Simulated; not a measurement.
# TiO2: properties of a relaxed candidate, part 2 of 3

Aim: for this structure of TiO2, see whether it has a gap, which orbitals make up the states near it and how charge is shared, tighten the relaxation, test it by its phonons and get its elastic tensor.

DFT PBE, scalar-relativistic, plane waves, PAW. The steps go on from the part before.

## (3) A stricter relaxation, on the response runs' mesh and smearing

input.yaml reads:

```yaml
crystal:
  lattice:
    - [4.6430305498, 0.0, 0.0]
    - [0.0, 4.6430305498, 0.0]
    - [0.0, 0.0, 2.9640697016]
  atoms:
    - { symbol: Ti, position: [0.0, 0.0, 0.0] }
    - { symbol: Ti, position: [0.5, 0.5, 0.5] }
    - { symbol: O, position: [0.3050959785, 0.3050959785, 0.0] }
    - { symbol: O, position: [0.1949040215, 0.8050959785, 0.5] }
    - { symbol: O, position: [0.6949040215, 0.6949040215, 0.0] }
    - { symbol: O, position: [0.8050959785, 0.1949040215, 0.5] }
basis:
  ecutwfc: 420
kpoints:
  mp_grid: { grid: [6, 6, 12] }
hamiltonian:
  xc: pbe
scf:
  occupations: { method: fixed }
output:
  forces: true
  stress: true
  eigenvalues: true
relax:
  adjacent_minimum: "off"
  f_tol: 0.001
  max_steps: 60
  cell: { stress_tol: 0.01 }
```

Command:

```bash
> dft run input.yaml --threads 1 --pin off --max-ram 2560MiB --backend cpu --events-out ev --progress --plain --runs-dir out
```

The log of the run:

```text
Warning: RAYON_NUM_THREADS=1 ignored (pool sized by the plan → 1); use --threads N
Engine: dft, x86_64-unknown-linux-gnu
Pseudopotentials: kind: paw
Pseudopotential: Ti, paw, valence charge 12, recommended cutoff 420 eV (normal), Ti.paw
Pseudopotential: O, paw, valence charge 6, recommended cutoff 420 eV (normal), O.paw
Functional definition: PBE
  parameter kappa = 0.804
  parameter beta = 0.06672455060314922
  exchange = pbe_x(kappa = kappa, mu = beta*pi^2/3)
  correlation = pbe_c(beta = beta)
Crystal: 6 atoms, lattice volume = 63.899 Å³
Basis set: ecut = 420 eV, 1241 PW (Γ), exchange–correlation on 64×64×40 points (8 copies of the dense FFT grid, shifted against one another)
Bands: 30, of which v1, the nominal top of the filled ones, is band 24 counted from 1 (23 counted from 0)
Symmetry: 16 space group operations
Space group: P42/mnm (ITA 136), of the structure as read, at distance tolerance 4.0e-5 Å
k-points: 70 of 432
Non-local potential: Ti, projectors of the file, l = 0: 3, l = 1: 2, l = 2: 3, l = 3: 1
Non-local potential: O, projectors of the file, l = 0: 2, l = 1: 2, l = 2: 1
PAW form: soft (Blöchl's): semilocal exchange-correlation on the pseudo side does not see the compensation charge
PAW one-centre angular grid: Ti, 590 points (default); XC on 64 Gauss nodes
PAW one-centre angular grid: O, 110 points (default); XC on 64 Gauss nodes
Initial density: superposition of atomic densities (neutral atoms: chi_scale 0, normalization atom), corrected by the library's trained network
Initial wavefunctions: pseudopotential atomic-orbital guess
Functional: x = pbe(κ = 0.804, μ = 0.2195149727645171), c = pbe(β = 0.06672455060314922)
SCF iter   1: F=—  HF=-7277.304166 eV  |F-HF|=—  |Δ(HF+E_count)|=         —  Δρ=2.27e-3  dr2=2.15e-3  ethr=1.77e-3  ⟨swp⟩=3.7  Hψ=7800  notcnv=0  defer=157
preconditioner: auto → Resta (q_TF=auto, 2.601 Å⁻¹)  ε∞=9.0  [insulator: Δε(μ)=1.835 eV  Ē_g=9.289 eV  n_scr=18 (ndim 8)  ℏωp=26.3 eV  f_vac=0.021  ε∞_Penn≈9.0]
SCF iter   2: F=—  HF=-7277.304847 eV  |F-HF|=—  |Δ(HF+E_count)|=   6.80e-4  Δρ=1.38e-3  dr2=6.75e-4  ethr=4.47e-6  ⟨swp⟩=2.6  Hψ=4100  notcnv=0  defer=280
SCF iter   3: F=—  HF=-7277.305043 eV  |F-HF|=—  |Δ(HF+E_count)|=   1.97e-4  Δρ=6.74e-4  dr2=1.50e-4  ethr=1.41e-6  ⟨swp⟩=2.0  Hψ=2968  notcnv=0  defer=280
SCF iter   4: F=—  HF=-7277.305206 eV  |F-HF|=—  |Δ(HF+E_count)|=   1.63e-4  Δρ=2.70e-4  dr2=2.92e-5  ethr=3.13e-7  ⟨swp⟩=2.8  Hψ=3099  notcnv=0  defer=126
SCF iter   5: F=—  HF=-7277.305265 eV  |F-HF|=—  |Δ(HF+E_count)|=   5.86e-5  Δρ=5.69e-5  dr2=1.95e-6  ethr=6.09e-8  ⟨swp⟩=2.1  Hψ=2954  notcnv=0  defer=108
SCF iter   6: F=-7277.305266 eV  HF=-7277.305266 eV  |F-HF|=2.24e-8  |Δ(HF+E_count)|=   1.14e-6  Δρ=7.92e-6  dr2=6.11e-8  ethr=2.08e-10  ⟨swp⟩=7.9  Hψ=10554  notcnv=0
SCF 1 converged in 6 iterations: F = -7277.305266 eV  dr2 = 6.11e-8
relax step   1: F+E_penalty+E_count = -7277.30526620 eV  Δ(F+E_penalty+E_count) = +0.000e0 eV  max|allowed force component| = 2.709e-3 eV/Å  Δτ_max = 0.0000 Å  P = +0.005 GPa  Ω = 63.899 Å³  (6 SCF iters, dr2 threshold 1.00e-7 eV, accepted)
Crystal: 6 atoms, lattice volume = 63.901 Å³
Initial density: handed on by an earlier stage of this run
Initial wavefunctions: those handed on with the density
iter 1 solved again at ethr=3.76e-10 eV; its pass at ethr=3.10e-3 eV (dr2=1.81e-7 eV) is discarded
SCF iter   1: F=—  HF=-7277.305227 eV  |F-HF|=—  |Δ(HF+E_count)|=         —  Δρ=1.68e-5  dr2=2.33e-7  ethr=3.76e-10  ⟨swp⟩=3.0  Hψ=8475  notcnv=0
preconditioner: auto → Resta (q_TF=auto, 2.601 Å⁻¹)  ε∞=9.0  [insulator: Δε(μ)=1.858 eV  Ē_g=9.304 eV  n_scr=18 (ndim 8)  ℏωp=26.3 eV  f_vac=0.024  ε∞_Penn≈9.0]
SCF iter   2: F=—  HF=-7277.305257 eV  |F-HF|=—  |Δ(HF+E_count)|=   2.97e-5  Δρ=1.06e-5  dr2=8.31e-8  ethr=3.76e-10  ⟨swp⟩=2.0  Hψ=3332  notcnv=0
SCF iter   3: F=—  HF=-7277.305257 eV  |F-HF|=—  |Δ(HF+E_count)|=   2.58e-9  Δρ=6.45e-6  dr2=3.93e-8  ethr=1.73e-10  ⟨swp⟩=2.1  Hψ=2824  notcnv=0
SCF iter   4: F=—  HF=-7277.305257 eV  |F-HF|=—  |Δ(HF+E_count)|=   1.52e-9  Δρ=1.72e-6  dr2=2.17e-9  ethr=8.19e-11  ⟨swp⟩=2.2  Hψ=2910  notcnv=0
SCF iter   5: F=-7277.305257 eV  HF=-7277.305257 eV  |F-HF|=5.64e-11  |Δ(HF+E_count)|=   1.28e-9  Δρ=5.50e-7  dr2=1.85e-10  ethr=1.15e-12  ⟨swp⟩=6.2  Hψ=9044  notcnv=0
SCF 2 converged in 5 iterations: F = -7277.305257 eV  dr2 = 1.85e-10
relax step   2: F+E_penalty+E_count = -7277.30525650 eV  Δ(F+E_penalty+E_count) = +9.692e-6 eV  max|allowed force component| = 1.620e-3 eV/Å  Δτ_max = 0.0001 Å  P = +0.001 GPa  Ω = 63.901 Å³  energy of the carried Pulay correction = -1.084e-5 eV  (5 SCF iters, dr2 threshold 5.53e-10 eV, accepted)
Crystal: 6 atoms, lattice volume = 63.904 Å³
iter 1 solved again at ethr=1.31e-9 eV; its pass at ethr=3.10e-3 eV (dr2=6.29e-7 eV) is discarded
SCF iter   1: F=—  HF=-7277.305216 eV  |F-HF|=—  |Δ(HF+E_count)|=         —  Δρ=3.36e-5  dr2=7.51e-7  ethr=1.31e-9  ⟨swp⟩=2.1  Hψ=8535  notcnv=0
preconditioner: auto → Resta (q_TF=auto, 2.601 Å⁻¹)  ε∞=9.0  [insulator: Δε(μ)=1.859 eV  Ē_g=9.304 eV  n_scr=18 (ndim 8)  ℏωp=26.3 eV  f_vac=0.024  ε∞_Penn≈9.0]
SCF iter   2: F=—  HF=-7277.305245 eV  |F-HF|=—  |Δ(HF+E_count)|=   2.87e-5  Δρ=1.90e-5  dr2=2.19e-7  ethr=1.31e-9  ⟨swp⟩=2.0  Hψ=3099  notcnv=0
SCF iter   3: F=—  HF=-7277.305245 eV  |F-HF|=—  |Δ(HF+E_count)|=   4.89e-8  Δρ=1.11e-5  dr2=8.86e-8  ethr=4.56e-10  ⟨swp⟩=2.1  Hψ=2919  notcnv=0
SCF iter   4: F=—  HF=-7277.305245 eV  |F-HF|=—  |Δ(HF+E_count)|=   2.17e-8  Δρ=2.28e-6  dr2=1.89e-9  ethr=1.85e-10  ⟨swp⟩=2.2  Hψ=2963  notcnv=0
SCF iter   5: F=-7277.305245 eV  HF=-7277.305245 eV  |F-HF|=6.46e-11  |Δ(HF+E_count)|=  2.58e-10  Δρ=5.11e-7  dr2=9.67e-11  ethr=1.65e-12  ⟨swp⟩=7.1  Hψ=9755  notcnv=0
SCF 3 converged in 5 iterations: F = -7277.305245 eV  dr2 = 9.67e-11
relax step   3: F+E_penalty+E_count = -7277.30524462 eV  Δ(F+E_penalty+E_count) = +1.188e-5 eV  max|allowed force component| = 1.068e-4 eV/Å  Δτ_max = 0.0001 Å  P = +0.002 GPa  Ω = 63.904 Å³  energy of the carried Pulay correction = -2.382e-5 eV  (5 SCF iters, dr2 threshold 7.93e-10 eV, accepted)
Initial wavefunctions: pseudopotential atomic-orbital guess (no wavefunctions were taken with the density)
iter 1 solved again at ethr=5.41e-9 eV; its pass at ethr=3.10e-3 eV (dr2=2.60e-6 eV) is discarded
SCF iter   1: F=—  HF=-7277.305238 eV  |F-HF|=—  |Δ(HF+E_count)|=         —  Δρ=2.68e-6  dr2=1.15e-9  ethr=5.41e-9  ⟨swp⟩=3.1  Hψ=13865  notcnv=0  defer=259
preconditioner: auto → Resta (q_TF=auto, 2.601 Å⁻¹)  ε∞=9.0  [insulator: Δε(μ)=1.860 eV  Ē_g=9.305 eV  n_scr=18 (ndim 8)  ℏωp=26.3 eV  f_vac=0.024  ε∞_Penn≈9.0]
SCF iter   2: F=—  HF=-7277.305267 eV  |F-HF|=—  |Δ(HF+E_count)|=   2.89e-5  Δρ=1.62e-6  dr2=3.77e-10  ethr=2.40e-12  ⟨swp⟩=3.0  Hψ=4525  notcnv=0  defer=258
SCF iter   3: F=—  HF=-7277.305267 eV  |F-HF|=—  |Δ(HF+E_count)|=  1.49e-10  Δρ=1.11e-6  dr2=1.66e-10  ethr=1.00e-12  ⟨swp⟩=1.0  Hψ=1992  notcnv=0  defer=258
SCF iter   4: F=—  HF=-7277.305267 eV  |F-HF|=—  |Δ(HF+E_count)|=  1.90e-10  Δρ=5.72e-7  dr2=1.04e-10  ethr=1.00e-12  ⟨swp⟩=1.2  Hψ=2078  notcnv=0  defer=258
SCF iter   5: F=—  HF=-7277.305267 eV  |F-HF|=—  |Δ(HF+E_count)|=  3.00e-11  Δρ=9.94e-8  dr2=4.60e-12  ethr=1.00e-12  ⟨swp⟩=1.2  Hψ=2017  notcnv=0  defer=258
SCF iter   6: F=-7277.305267 eV  HF=-7277.305267 eV  |F-HF|=0.00e0  |Δ(HF+E_count)|=    0.00e0  Δρ=9.34e-8  dr2=1.36e-12  ethr=1.00e-12  ⟨swp⟩=9.8  Hψ=9241  notcnv=0
SCF 4 converged in 6 iterations: F = -7277.305267 eV  dr2 = 1.36e-12
relax step   4: F+E_penalty+E_count = -7277.30526666 eV  Δ(F+E_penalty+E_count) = -2.203e-5 eV  max|allowed force component| = 1.089e-4 eV/Å  Δτ_max = 0.0000 Å  P = +0.003 GPa  Ω = 63.904 Å³  stress off target by 8.19e-3 GPa  SCF on the basis re-selected at this cell (its energy is not comparable with the rows above)  (6 SCF iters)
basis re-selected at this cell: Δ(F+E_penalty+E_count) = -2.203e-5 eV, ΔP = +0.001 GPa vs the last step (what re-selecting the basis moved, of the pressure what is left beyond the Pulay correction that the steps carried, after the strain that the cell walked since its last selection, with what the two solves' SCF thresholds leave and, on support functions, any second-order correction that the steps lacked; it is no measure of the basis error at this ecutwfc). This SCF's stress stands 8.19e-3 GPa from its target on what of the cell is left free (relax.cell.stress_tol is 1.00e-2 GPa) and its largest allowed force component is 1.09e-4 eV/Å (relax.f_tol is 1.00e-3 eV/Å): within both
SCF converged after 6 iterations
Free energy (F): -7277.305267 eV
Harris-Foulkes:  -7277.305267 eV  (|F-HF|=0.00e0)
Internal energy: -7277.305267 eV  (E = F + TS)
E sigma→0 (E₀):  -7277.305267 eV
Fermi energy:    8.760910 eV
--- Per-component energies (eV) ---
  E_band       = -406.890104
  E_kinetic    = 1244.032182
  E_local      = -3130.472082  (includes V_loc(G=0)·N_el)
  E_nonlocal   = 196.261516
  E_hartree    = 1190.713807
  E_xc         = -492.098948
  E_vxc        = -623.170809  (∫ρ·V_xc dr)
  E_paw        = -2721.452651  (= ΣΔE_a)
  E_vpaw       = -474.978765  (= ΣTr[D̂ρ^β])
  E_aug_tail   = 0.010243  (compensation charges beyond the density's cutoff)
  E_ewald      = -3564.299333
  E_smearing   = -0.000000  (= −TS)
  E_closure    = -0.000000  (closes the sum)
  Σ components = -7277.305267   (vs F -7277.305267, Δ=0.00e0)
--- Forces (eV/Å), atoms counted from 1 ---
  atom   1  Ti     0.00000000     0.00000000    -0.00000000
  atom   2  Ti    -0.00000000     0.00000000    -0.00000000
  atom   3  O      0.00010888     0.00010888    -0.00000000
  atom   4  O     -0.00010888     0.00010888     0.00000000
  atom   5  O     -0.00010888    -0.00010888     0.00000000
  atom   6  O      0.00010888    -0.00010888    -0.00000000
  max |Σ_I F_I| component: 1.90e-18 eV/Å
--- Stress (GPa, compression-positive) ---
        0.008195       0.000000      -0.000000
        0.000000       0.008195       0.000000
       -0.000000       0.000000      -0.007955
  P = ⅓ Tr σ = 0.0028 GPa (0.028 kbar)
--- Band table (eV; the first three rows and the last of 70) ---
  k-point 0: bands = ["-48.1383", "-48.1235", "-24.4360", "-24.4360", "-24.2848", "-24.2848", "-24.2434", "-24.2130", "-9.3144", "-8.1846", "-7.4971", "-7.4971", "3.1219", "3.5571", "4.0266", "5.0556", "5.0556", "6.2574", "6.2574", "6.8788", "8.0998", "8.3340", "8.3340", "8.7609", "10.6204", "10.9051", "11.1734", "11.2493", "11.2493", "13.0005"]
  k-point 1: bands = ["-48.1355", "-48.1212", "-24.4285", "-24.4285", "-24.2834", "-24.2834", "-24.2728", "-24.2438", "-9.2430", "-8.1435", "-7.5301", "-7.5301", "3.2231", "3.6338", "4.1055", "4.9608", "4.9608", "6.4151", "6.4151", "6.6608", "7.7979", "8.1954", "8.1954", "8.7363", "10.8015", "10.9757", "11.1214", "11.3373", "11.3373", "13.1092"]
  k-point 2: bands = ["-48.1276", "-48.1147", "-24.4077", "-24.4077", "-24.3523", "-24.3273", "-24.2798", "-24.2798", "-9.0425", "-8.0356", "-7.6202", "-7.6202", "3.5080", "3.8451", "4.3398", "4.8139", "4.8139", "6.1329", "6.7321", "6.7321", "7.1177", "7.8256", "7.8256", "8.6281", "11.0128", "11.1251", "11.1758", "11.5636", "11.5636", "13.0217"]
  k-point 69: bands = ["-48.0917", "-48.0917", "-24.6615", "-24.6615", "-24.3016", "-24.3016", "-24.2878", "-24.2878", "-8.0713", "-8.0713", "-7.7866", "-7.7866", "4.2016", "4.2016", "4.3031", "4.3031", "5.3273", "5.3273", "6.0557", "6.0557", "7.5531", "7.5531", "8.0948", "8.0948", "11.3166", "11.3166", "11.9305", "11.9305", "11.9658", "11.9658"]
--- Relaxed structure (3 steps of the walk, 3 accepted, 1 SCFs on fresh bases) ---
  F+E_penalty+E_count = -7277.30526666 eV   max|allowed force component| = 1.089e-4 eV/Å   (the final SCF, on the basis selected at the relaxed cell)
  cell:  # Å, volume = 63.9039 Å³
    - [4.643345668334118, 4.892823958952084e-35, -5.067567671771801e-35]
    - [4.892823958952084e-35, 4.643345668334118, -8.38769821534643e-35]
    - [-3.2350904512901535e-35, -5.354632471100944e-35, 2.963913522670088]
  atoms:
    - { symbol: Ti, position: [4.864828050956424e-22, -9.729656101912863e-22, -8.05266410409266e-37] }
    - { symbol: Ti, position: [0.5, 0.5, 0.5] }
    - { symbol: O, position: [0.30512848714870877, 0.30512848714870877, -1.2567617256140053e-35] }
    - { symbol: O, position: [0.19487151285129117, 0.8051284871487089, 0.5] }
    - { symbol: O, position: [0.6948715128512912, 0.6948715128512912, 1.1798332328492113e-35] }
    - { symbol: O, position: [0.8051284871487089, 0.19487151285129117, 0.5] }
```

Run time: 26 s. Hardware: 1 thread of Intel Xeon Platinum 8488C (Sapphire Rapids), shared host; peak memory 0.46 GiB.

Relaxation path:

```
step  energy from step 1 (eV/cell)  largest force component (eV/Å)  pressure (GPa)  volume (Å³)
   1                        0.0000                          0.0027            0.01        63.90
   2                        0.0000                          0.0016            0.00        63.90
   3                        0.0000                          0.0001            0.00        63.90
   4                        0.0000                          0.0001            0.00        63.90
```

Step 1 is the start. Step 4 repeats the geometry before it on a plane-wave basis chosen anew for that cell, so its energy need not be comparable with the rows above.

|  | before | after | change |
| --- | --- | --- | --- |
| a (Å) | 4.643 | 4.643 | 0.0 % |
| b (Å) | 4.643 | 4.643 | 0.0 % |
| c (Å) | 2.964 | 2.964 | 0.0 % |
| volume (Å³/atom) | 10.65 | 10.65 | 0.0 % |
| shortest distance (Å) | 1.958 | 1.958 | 0.0 % |
| space group (0.01 Å) | P4_2/mnm | P4_2/mnm | same |

Forces and stress were held to the start's 16 operations: a distortion of lower symmetry was not tested.

## (4) Phonon dispersion

input.yaml reads:

```yaml
crystal:
  lattice:
    - [4.6433456683, 0.0, 0.0]
    - [0.0, 4.6433456683, 0.0]
    - [0.0, 0.0, 2.9639135227]
  atoms:
    - { symbol: Ti, position: [0.0, 0.0, 0.0] }
    - { symbol: Ti, position: [0.5, 0.5, 0.5] }
    - { symbol: O, position: [0.3051284871, 0.3051284871, 0.0] }
    - { symbol: O, position: [0.1948715129, 0.8051284871, 0.5] }
    - { symbol: O, position: [0.6948715129, 0.6948715129, 0.0] }
    - { symbol: O, position: [0.8051284871, 0.1948715129, 0.5] }
basis:
  ecutwfc: 420
kpoints:
  mp_grid: { grid: [6, 6, 12] }
hamiltonian:
  xc: pbe
scf:
  occupations: { method: fixed }
output:
  eigenvalues: true
phonons:
  method: dfpt
  dielectric: true
  rigid_motions: translations
  eigenvectors: true
  qmesh: [2, 2, 4]
  temperatures: { t_max: 1000, t_step: 100 }
  qpath:
    path:
      - [[0.0, 0.0, 0.0], [0.0, 0.5, 0.0], [0.5, 0.5, 0.0], [0.0, 0.0, 0.0], [0.0, 0.0, 0.5], [0.0, 0.5, 0.5], [0.5, 0.5, 0.5], [0.0, 0.0, 0.5]]
      - [[0.0, 0.5, 0.0], [0.0, 0.5, 0.5]]
      - [[0.5, 0.5, 0.0], [0.5, 0.5, 0.5]]
    npoints: 8
```

Command:

```bash
> dft run input.yaml --threads 1 --pin off --max-ram 2560MiB --backend cpu --events-out ev --progress --plain --runs-dir out
```

The log of the run:

```text
Warning: phonons: the dynamical matrix that this run interpolates holds no multipole term above the dipole-dipole one, and a site of this crystal is no centre of inversion, so its interpolated transverse optical and acoustic branches and sound speeds can stay off near Gamma, and the density of states and the thermodynamics with them. What a run solves at a wave vector of phonons.qpoints, Gamma apart, where the deck admits one, is free of this, and under fd what a larger phonons.supercell samples
Warning: RAYON_NUM_THREADS=1 ignored (pool sized by the plan → 1); use --threads N
[... 9 set-up lines as earlier in the session ...]
Crystal: 6 atoms, lattice volume = 63.904 Å³
Basis set: ecut = 420 eV, 1241 PW (Γ), exchange–correlation on 64×64×40 points (8 copies of the dense FFT grid, shifted against one another)
Bands: 30, of which v1, the nominal top of the filled ones, is band 24 counted from 1 (23 counted from 0)
[... 1 set-up line as earlier in the session ...]
k-points: 220 of 432 (irreducible under 1 space group operation, time reversal used)
[... 8 set-up lines as earlier in the session ...]
SCF iter   1: F=—  HF=-7277.304179 eV  |F-HF|=—  |Δ(HF+E_count)|=         —  Δρ=2.27e-3  dr2=2.16e-3  ethr=1.77e-3  ⟨swp⟩=3.7  Hψ=24533  notcnv=0  defer=471
preconditioner: auto → Resta (q_TF=auto, 2.601 Å⁻¹)  ε∞=9.0  [insulator: Δε(μ)=1.837 eV  Ē_g=9.289 eV  n_scr=18 (ndim 8)  ℏωp=26.3 eV  f_vac=0.021  ε∞_Penn≈9.0]
SCF iter   2: F=—  HF=-7277.304872 eV  |F-HF|=—  |Δ(HF+E_count)|=   6.93e-4  Δρ=1.39e-3  dr2=6.77e-4  ethr=4.50e-6  ⟨swp⟩=2.7  Hψ=12955  notcnv=0  defer=880
SCF iter   3: F=—  HF=-7277.305071 eV  |F-HF|=—  |Δ(HF+E_count)|=   1.99e-4  Δρ=6.74e-4  dr2=1.50e-4  ethr=1.41e-6  ⟨swp⟩=2.0  Hψ=9349  notcnv=0  defer=880
SCF iter   4: F=—  HF=-7277.305235 eV  |F-HF|=—  |Δ(HF+E_count)|=   1.65e-4  Δρ=2.69e-4  dr2=2.91e-5  ethr=3.13e-7  ⟨swp⟩=2.8  Hψ=9803  notcnv=0  defer=380
SCF iter   5: F=—  HF=-7277.305267 eV  |F-HF|=—  |Δ(HF+E_count)|=   3.13e-5  Δρ=5.69e-5  dr2=1.96e-6  ethr=6.06e-8  ⟨swp⟩=2.1  Hψ=9099  notcnv=0  defer=323
SCF iter   6: F=—  HF=-7277.305267 eV  |F-HF|=—  |Δ(HF+E_count)|=   1.33e-7  Δρ=7.92e-6  dr2=6.37e-8  ethr=4.09e-9  ⟨swp⟩=2.1  Hψ=9252  notcnv=0  defer=323
SCF iter   7: F=—  HF=-7277.305267 eV  |F-HF|=—  |Δ(HF+E_count)|=   3.53e-8  Δρ=2.60e-6  dr2=4.28e-9  ethr=1.33e-10  ⟨swp⟩=2.0  Hψ=9683  notcnv=0  defer=323
SCF iter   8: F=-7277.305267 eV  HF=-7277.305267 eV  |F-HF|=1.36e-10  |Δ(HF+E_count)|=   5.08e-9  Δρ=3.92e-7  dr2=7.04e-11  ethr=1.00e-12  ⟨swp⟩=9.9  Hψ=40149  notcnv=0
SCF 1 converged in 8 iterations: F = -7277.305267 eV  dr2 = 7.04e-11
DFPT response loops at Γ: preconditioner auto → Resta (q_TF=auto, 2.601 Å⁻¹)  ε∞=5.7 (no band partly filled); β = 1.00, the filter's whole step (`scf.mixing.beta` (0.50) is not read by the response loops at its default; to damp them type it under 1.00, their step now; it binds the ground state too); Broyden in place of MSR1
── the response to a field inside a basis, on 6×6×12 k-points: an SCF that follows is theirs, and a resumed run solves both again ──
Bands: 25, of which v1, the nominal top of the filled ones, is band 24 counted from 1 (23 counted from 0)
k-points: 36 of 432
[... 2 set-up lines as earlier in the session ...]
Eigensolver: Dense (36 Hₖ)
SCF iter   1: F=—  HF=-7277.293149 eV  |F-HF|=—  |Δ(HF+E_count)|=         —  Δρ=5.09e-4  dr2=3.09e-5  ethr=1.00e-1
preconditioner: auto → Resta (q_TF=auto, 2.601 Å⁻¹)  ε∞=10.4  [insulator: Δε(μ)=1.982 eV  Ē_g=8.574 eV  n_scr=18 (ndim 8)  ℏωp=26.3 eV  f_vac=0.024  ε∞_Penn≈10.4]
SCF iter   2: F=—  HF=-7277.293155 eV  |F-HF|=—  |Δ(HF+E_count)|=   5.50e-6  Δρ=2.49e-4  dr2=2.02e-5  ethr=6.43e-8
SCF iter   3: F=—  HF=-7277.293156 eV  |F-HF|=—  |Δ(HF+E_count)|=   1.47e-6  Δρ=1.35e-4  dr2=2.60e-6  ethr=4.21e-8
SCF iter   4: F=-7277.293157 eV  HF=-7277.293157 eV  |F-HF|=1.13e-9  |Δ(HF+E_count)|=   6.12e-7  Δρ=1.49e-5  dr2=8.70e-8  ethr=5.41e-9
SCF 1 converged in 4 iterations: F = -7277.293157 eV  dr2 = 8.70e-8
DFPT response loops at Γ: preconditioner auto → Resta (q_TF=auto, 2.601 Å⁻¹)  ε∞=5.5 (no band partly filled); β = 1.00, the filter's whole step (`scf.mixing.beta` (0.50) is not read by the response loops at its default; to damp them type it under 1.00, their step now; it binds the ground state too); Broyden in place of MSR1
NSCF: frozen V_eff on 70 k-points
NSCF: frozen V_eff on 480 k-points
DFPT response loops at q = (0, 0, 0.25) (fractional): preconditioner auto → Resta (q_TF=auto, 2.601 Å⁻¹)  ε∞=5.7 (no band partly filled); β = 1.00, the filter's whole step (`scf.mixing.beta` (0.50) is not read by the response loops at its default; to damp them type it under 1.00, their step now; it binds the ground state too); Broyden in place of MSR1
NSCF: frozen V_eff on 280 k-points
DFPT response loops at q = (0, 0, -0.5) (fractional): mixed as the last ones told, above
NSCF: frozen V_eff on 280 k-points
DFPT response loops at q = (0, -0.5, 0) (fractional): mixed as the last ones told, above
NSCF: frozen V_eff on 480 k-points
DFPT response loops at q = (0, -0.5, 0.25) (fractional): mixed as the last ones told, above
```

Run time: 11 min. Hardware: 1 thread of Intel Xeon Platinum 8488C (Sapphire Rapids), shared host.

It was stopped at the time limit.

(Part 2 of 3 ends here.)
